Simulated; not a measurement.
# Ta2C: energy landscapes

The task, for Ta2C: break the symmetry and see whether a relaxation comes back and disturb the structure and relax it again.

Method: DFT r2SCAN, scalar-relativistic, plane waves, PAW.

1 further run of the same task is left out (set aside as unsound or not needed).

## (1) Starting point

The structure is trigonal, space group P-3m1 (No. 164). Conventional cell: a = 3.110 Å, b = 3.110 Å, c = 4.942 Å, α = 90.00°, β = 90.00°, γ = 120.00°. Ta (site symmetry 3m) is surrounded by 3 C at 2.19 Å. C (site symmetry -3m) is surrounded by 6 Ta at 2.19 Å.

Structure file:

```
CELL_PARAMETERS angstrom
3.11016 0.00000 0.00000
-1.55508 2.69348 0.00000
0.00000 0.00000 4.94230
ATOMIC_POSITIONS crystal
Ta 0.33333 0.66667 0.25356
Ta 0.66667 0.33333 0.74644
C 0.00000 0.00000 0.00000
```

It is the result of an earlier relaxation at this level (volume 13.80 Å³/atom; gap on the mesh: none (metal)).

## (2) Zero of the scan

input.yaml

```yaml
crystal:
  lattice:
    - [3.1101644563, 0.0, 0.0]
    - [-1.5550822281, 2.6934814291, 0.0]
    - [0.0, 0.0, 4.9422989466]
  atoms:
    - { symbol: Ta, position: [0.3333333333, 0.6666666667, 0.2535635793] }
    - { symbol: Ta, position: [0.6666666667, 0.3333333333, 0.7464364207] }
    - { symbol: C, position: [0.0, 0.0, 0.0] }
basis:
  ecutwfc: 500
kpoints:
  mp_grid: { grid: [12, 12, 8] }
hamiltonian:
  xc: r2scan
scf:
  occupations: { method: gaussian, width: 0.15 }
output:
  forces: true
  stress: true
  eigenvalues: true
  write_density: true
  write_potential: true
  elf: true
  volumetric_format: npy
```

On the command line:

```console
$ dft run input.yaml --threads 1 --pin off --max-ram 2560MiB --backend cpu --events-out ev --progress --plain --runs-dir out
```

Standard output:

```text
Warning: RAYON_NUM_THREADS=1 ignored (pool sized by the plan → 1); use --threads N
Engine: dft, x86_64-unknown-linux-gnu
Pseudopotentials: kind: paw
Pseudopotential: Ta, paw, valence charge 13, recommended cutoff 500 eV (meta_gga), Ta.paw
Pseudopotential: C, paw, valence charge 4, recommended cutoff 500 eV (meta_gga), C.paw
Functional definition: r2SCAN
  parameter k0 = 0.174
  parameter k1 = 0.065
  parameter a1 = 4.9479
  exchange = r2scan_x(k0 = k0, k1 = k1, a1 = a1)
  correlation = r2scan_c
Crystal: 3 atoms, lattice volume = 41.402 Å³
Basis set: ecut = 500 eV, 1087 PW (Γ), exchange–correlation on 96×96×160 points (64 copies of the dense FFT grid, shifted against one another)
Bands: 19, of which v1, the nominal top of the filled ones, is band 15 counted from 1 (14 counted from 0)
Symmetry: 12 space group operations
Space group: P-3m1 (ITA 164), of the structure as read, at distance tolerance 3.5e-5 Å
k-points: 131 of 1152
Non-local potential: Ta, projectors of the file, l = 0: 3, l = 1: 2, l = 2: 2, l = 3: 1
Non-local potential: C, projectors of the file, l = 0: 2, l = 1: 2, l = 2: 1
PAW form: soft (Blöchl's): semilocal exchange-correlation on the pseudo side does not see the compensation charge
PAW frozen core: Ta, regenerated for the run's functional (the file was generated under x = pbe(κ = 0.804, μ = 0.2195149727645171), c = pbe(β = 0.06672455060314922))
PAW frozen core: C, regenerated for the run's functional (the file was generated under x = pbe(κ = 0.804, μ = 0.2195149727645171), c = pbe(β = 0.06672455060314922))
PAW one-centre angular grid: Ta, 590 points (default); XC on 160 Gauss nodes
PAW one-centre angular grid: C, 302 points (default); XC on 239 of its mesh's 2573 points in the sphere
Initial density: superposition of atomic densities (neutral atoms: chi_scale 0, normalization atom), corrected by the library's trained network
Initial wavefunctions: pseudopotential atomic-orbital guess
Functional: x = r2scan, c = r2scan; τ floored in thin density (d = 2e-4 eV/Å³)
SCF iter   1: F=—  HF=-20142.343534 eV  |F-HF|=—  |Δ(HF+E_count)|=         —  Δρ=9.31e-3  dr2=2.51e-2  dr2_τ=1.83e-1  ethr=1.77e-3  ⟨swp⟩=5.0  Hψ=11859  notcnv=0
preconditioner: auto → Kerker (q_TF=auto, 2.586 Å⁻¹)  [metal: Δε(μ)=0.030 eV  Ē_g=7.608 eV  σ=0.150 eV  W_gap=0.11  n_scr=10 (ndim 8)  ℏωp=21.6 eV  f_vac=0.000  D(μ)=0.63/eV (n_scr^D=2)]
SCF iter   2: F=—  HF=-20142.401646 eV  |F-HF|=—  |Δ(HF+E_count)|=   5.81e-2  Δρ=6.40e-3  dr2=1.19e-2  dr2_τ=7.80e-4  ethr=8.38e-5  ⟨swp⟩=2.7  Hψ=5440  notcnv=0
SCF iter   3: F=—  HF=-20142.403520 eV  |F-HF|=—  |Δ(HF+E_count)|=   1.87e-3  Δρ=1.66e-3  dr2=1.95e-3  dr2_τ=9.13e-5  ethr=3.96e-5  ⟨swp⟩=2.0  Hψ=3393  notcnv=0
SCF iter   4: F=—  HF=-20142.403201 eV  |F-HF|=—  |Δ(HF+E_count)|=   3.19e-4  Δρ=5.64e-4  dr2=1.78e-4  dr2_τ=3.18e-5  ethr=6.51e-6  ⟨swp⟩=2.0  Hψ=3365  notcnv=0
SCF iter   5: F=—  HF=-20142.403191 eV  |F-HF|=—  |Δ(HF+E_count)|=   9.65e-6  Δρ=1.74e-4  dr2=2.09e-5  dr2_τ=1.08e-6  ethr=5.93e-7  ⟨swp⟩=2.0  Hψ=3390  notcnv=0
SCF iter   6: F=—  HF=-20142.403189 eV  |F-HF|=—  |Δ(HF+E_count)|=   1.86e-6  Δρ=3.11e-5  dr2=1.26e-6  dr2_τ=1.79e-8  ethr=6.96e-8  ⟨swp⟩=2.1  Hψ=3143  notcnv=0
SCF iter   7: F=-20142.403189 eV  HF=-20142.403189 eV  |F-HF|=7.85e-9  |Δ(HF+E_count)|=   1.44e-7  Δρ=8.37e-6  dr2=3.22e-8  dr2_τ=1.57e-9  ethr=3.33e-10  ⟨swp⟩=8.0  Hψ=17548  notcnv=0
SCF 1 converged in 7 iterations: F = -20142.403189 eV  dr2 = 3.22e-8
SCF converged after 7 iterations
Free energy (F): -20142.403189 eV
Harris-Foulkes:  -20142.403189 eV  (|F-HF|=7.85e-9)
Internal energy: -20142.395996 eV  (E = F + TS)
E sigma→0 (E₀):  -20142.399593 eV
Entropy (-TS):   -0.007193 eV (-2.398 meV/atom)
Fermi energy:    18.526918 eV
--- Per-component energies (eV) ---
  E_band       = -220.216065
  E_kinetic    = 823.312069
  E_local      = -1185.567457  (includes V_loc(G=0)·N_el)
  E_nonlocal   = 54.691982
  E_hartree    = 410.102813
  E_xc         = -457.655953
  E_vxc        = -510.858651  (∫ρ·V_xc dr)
  E_paw        = -16946.576996  (= ΣΔE_a)
  E_vpaw       = -247.501533  (= ΣTr[D̂ρ^β])
  E_aug_tail   = 0.000162  (compensation charges beyond the density's cutoff)
  E_vtau       = 25.501643  (kinetic-family band-sum trace: ∫τ·v_τ [+ j·A + Jᵃ·Aᵃ] dr)
  E_ewald      = -2839.165283
  E_core_change = -1.537334  (= ΣΔE_core)
  E_smearing   = -0.007193  (= −TS)
  E_closure    = 0.000000  (closes the sum)
  Σ components = -20142.403189   (vs F -20142.403189, Δ=0.00e0)
--- Forces (eV/Å), atoms counted from 1 ---
  atom   1  Ta    -0.00000000     0.00000000    -0.06189270
  atom   2  Ta     0.00000000    -0.00000000     0.06189270
  atom   3  C      0.00000000     0.00000000     0.00000000
  max |Σ_I F_I| component: 2.08e-17 eV/Å
--- Stress (GPa, compression-positive) ---
        0.030302       0.000000      -0.000000
        0.000000       0.030302       0.000000
       -0.000000       0.000000      -0.044812
  P = ⅓ Tr σ = 0.0053 GPa (0.053 kbar)
--- Band table (eV; the first three rows and the last of 131) ---
  k-point 0: bands = ["-51.3288", "-51.2551", "-17.6696", "-16.9606", "-16.9606", "-16.8465", "-16.8465", "-16.7600", "4.6182", "11.3191", "14.6665", "14.6665", "14.9882", "18.5202", "19.0233", "19.0233", "19.6770", "19.6770", "20.9415"]
  k-point 1: bands = ["-51.3261", "-51.2579", "-17.6372", "-16.9564", "-16.9564", "-16.8507", "-16.8507", "-16.7970", "4.6833", "11.1828", "14.6235", "14.6235", "15.1223", "18.3120", "18.9003", "18.9003", "19.7999", "19.7999", "21.2116"]
  k-point 2: bands = ["-51.3181", "-51.2659", "-17.5441", "-16.9445", "-16.9445", "-16.9010", "-16.8627", "-16.8627", "4.8484", "10.8589", "14.5270", "14.5270", "15.4857", "17.8344", "18.6016", "18.6016", "20.2993", "20.2993", "21.7214"]
  k-point 130: bands = ["-51.2483", "-51.2483", "-17.4850", "-17.4850", "-17.3570", "-17.3267", "-16.9185", "-16.9185", "6.5646", "12.4523", "12.4523", "14.0235", "16.7388", "17.0926", "17.0926", "19.9348", "20.9745", "20.9745", "23.7337"]
```

It took 22 s on 1 thread of AMD EPYC (Zen 3), shared host; peak memory 0.5 GiB.

Density in a lattice plane of the grid's cell (edges 3.11 and 4.94 Å, at 0.000 of the third edge), which holds C.

Values in e/Å³, 12 rows by 8 columns:
```
1.59 1.28 0.65 0.36 0.29 0.36 0.65 1.28
0.72 0.60 0.44 0.46 0.56 0.45 0.44 0.60
0.30 0.29 0.33 0.63 0.96 0.63 0.33 0.29
0.19 0.19 0.25 0.46 0.68 0.46 0.25 0.19
0.16 0.17 0.21 0.28 0.34 0.28 0.21 0.17
0.15 0.16 0.20 0.24 0.27 0.24 0.20 0.16
0.16 0.17 0.21 0.28 0.34 0.28 0.21 0.17
0.19 0.19 0.25 0.46 0.68 0.46 0.25 0.19
0.30 0.29 0.33 0.63 0.96 0.63 0.33 0.29
0.72 0.60 0.44 0.45 0.56 0.46 0.44 0.60
1.59 1.28 0.65 0.36 0.29 0.36 0.65 1.28
1.63 1.64 0.80 0.36 0.25 0.36 0.80 1.64
```
Columns run along the first of these edges and rows up along the second, over one cell in 8 and 12 even steps from the bottom left corner. Atoms in the plane (fractional): C at (0.00, 0.00).

ELF in the same plane.

Ten even steps from ' ' (0.01) to '@' (0.77):
```
::==%%@@@@##==::::::==##@@@@%%==
%%%%@@@@%%++::......::++%%@@@@%%
@@@@@@%%++::....::....::++%%@@@@
%%%%##++::..::------::..::++##%%
****==--....--==++==--....--==**
++==--::....--======--....::--==
====--::::..::------::..::::--==
++++====--::::::::::::::--====++
++++++++======------======++++++
******++++++++======++++++++****
++++++++======------======++++++
++++====--::::::::::::::--====++
====--::::..::------::..::::--==
++==--::....--======--....::--==
****==--....--==++==--....--==**
%%%%##++::..::------::..::++##%%
@@@@@@%%++::....::....::++%%@@@@
%%%%@@@@%%++::......::++%%@@@@%%
::==%%@@@@##==::::::==##@@@@%%==
  ..**@@@@%%**--::--**%%@@@@**..
```
Columns run along the first of these edges and rows up along the second, over one cell in 16 and 20 even steps from the bottom left corner. Atoms in the plane (fractional): C at (0.00, 0.00).

Both are smooth fields of the valence electrons: close to the nuclei they are not physical.

Outside the cores ELF peaks at 0.78 in the shell around C, 0.7 Å from C; 0.76 between the atoms, 1.7 Å from Ta.

Reference values: F = -20142.4032 eV; pressure 0.01 GPa; largest force 0.062 eV/Å; gap on the mesh none (metal).

## (3) Breaking the symmetry

All atoms moved at random, sigma 0.05 Å a component. Displacements in the unstrained cell, with the mean shift removed:

```tsv
atom	ux (Å)	uy (Å)	uz (Å)
Ta1	0.012	0.025	-0.017
Ta2	-0.040	-0.037	0.030
C3	0.028	0.012	-0.013
```

## (4) The disturbed cell, one point

input.yaml

```yaml
crystal:
  lattice:
    - [3.1101644563, 0.0, 0.0]
    - [-1.5550822281, 2.6934814291, 0.0]
    - [0.0, 0.0, 4.9422989466]
  atoms:
    - { symbol: Ta, position: [0.3419116336, 0.6758333367, 0.2501446293] }
    - { symbol: Ta, position: [0.6468554132, 0.3195401634, 0.7524682366] }
    - { symbol: C, position: [0.0112329532, 0.0046264999, -0.0026128659] }
basis:
  ecutwfc: 500
kpoints:
  mp_grid: { grid: [12, 12, 8] }
hamiltonian:
  xc: r2scan
scf:
  occupations: { method: gaussian, width: 0.15 }
output:
  forces: true
  stress: true
  eigenvalues: true
```

On the command line:

```console
$ dft run input.yaml --threads 1 --pin off --max-ram 2560MiB --backend cpu --events-out ev --progress --plain --runs-dir out
```

Standard output (excerpt; [...] marks lines left out):

```text
Warning: RAYON_NUM_THREADS=1 ignored (pool sized by the plan → 1); use --threads N
[...]
Pseudopotentials: kind: paw
Pseudopotential: Ta, paw, valence charge 13, recommended cutoff 500 eV (meta_gga), Ta.paw
Pseudopotential: C, paw, valence charge 4, recommended cutoff 500 eV (meta_gga), C.paw
Functional definition: r2SCAN
[...]
Crystal: 3 atoms, lattice volume = 41.402 Å³
Basis set: ecut = 500 eV, 1087 PW (Γ), exchange–correlation on 96×96×160 points (64 copies of the dense FFT grid, shifted against one another)
Bands: 19, of which v1, the nominal top of the filled ones, is band 15 counted from 1 (14 counted from 0)
Symmetry: 1 space group operations
Space group: P1 (ITA 1), of the structure as read, at distance tolerance 3.5e-5 Å
k-points: 580 of 1152 (time reversal used)
[...]
SCF iter   7: F=-20142.344716 eV  HF=-20142.344716 eV  |F-HF|=2.37e-8  |Δ(HF+E_count)|=   1.89e-7  Δρ=6.30e-6  dr2=3.63e-8  dr2_τ=4.71e-9  ethr=3.33e-10  ⟨swp⟩=4.2  Hψ=48873  notcnv=0
[...]
SCF converged after 7 iterations
Free energy (F): -20142.344716 eV
[...]
E sigma→0 (E₀):  -20142.341555 eV
Entropy (-TS):   -0.006322 eV (-2.107 meV/atom)
Fermi energy:    18.468587 eV
[...]
--- Forces (eV/Å), atoms counted from 1 ---
  atom   1  Ta     0.13268650    -0.16117967     0.57779583
  atom   2  Ta     0.73963807     0.55596374    -0.97289476
  atom   3  C     -0.87232387    -0.39477742     0.39511664
[...]
--- Stress (GPa, compression-positive) ---
        2.118181       0.555972      -2.189717
        0.555971       1.527028      -2.198596
       -2.189716      -2.198595       2.820482
  P = ⅓ Tr σ = 2.1552 GPa (21.552 kbar)
--- Band table (eV; the first three rows and the last of 580) ---
  k-point 0: bands = ["-51.3336", "-51.2563", "-17.6873", "-16.9825", "-16.9579", "-16.8715", "-16.8434", "-16.7656", "4.5607", "11.2291", "14.4079", "14.4768", "15.0449", "18.3943", "18.9838", "19.1106", "19.4282", "19.8294", "20.8272"]
[...]
```

It took 1.8 min on 1 thread of AMD EPYC (Zen 3), shared host; peak memory 0.92 GiB.

## (5) Breaking the symmetry

All atoms moved at random, sigma 0.1 Å a component. Displacements in the unstrained cell, with the mean shift removed:

```tsv
atom	ux (Å)	uy (Å)	uz (Å)
Ta1	0.045	-0.052	0.032
Ta2	-0.105	-0.064	0.063
C3	0.060	0.116	-0.095
```

(Part 1 of 2 ends here.)
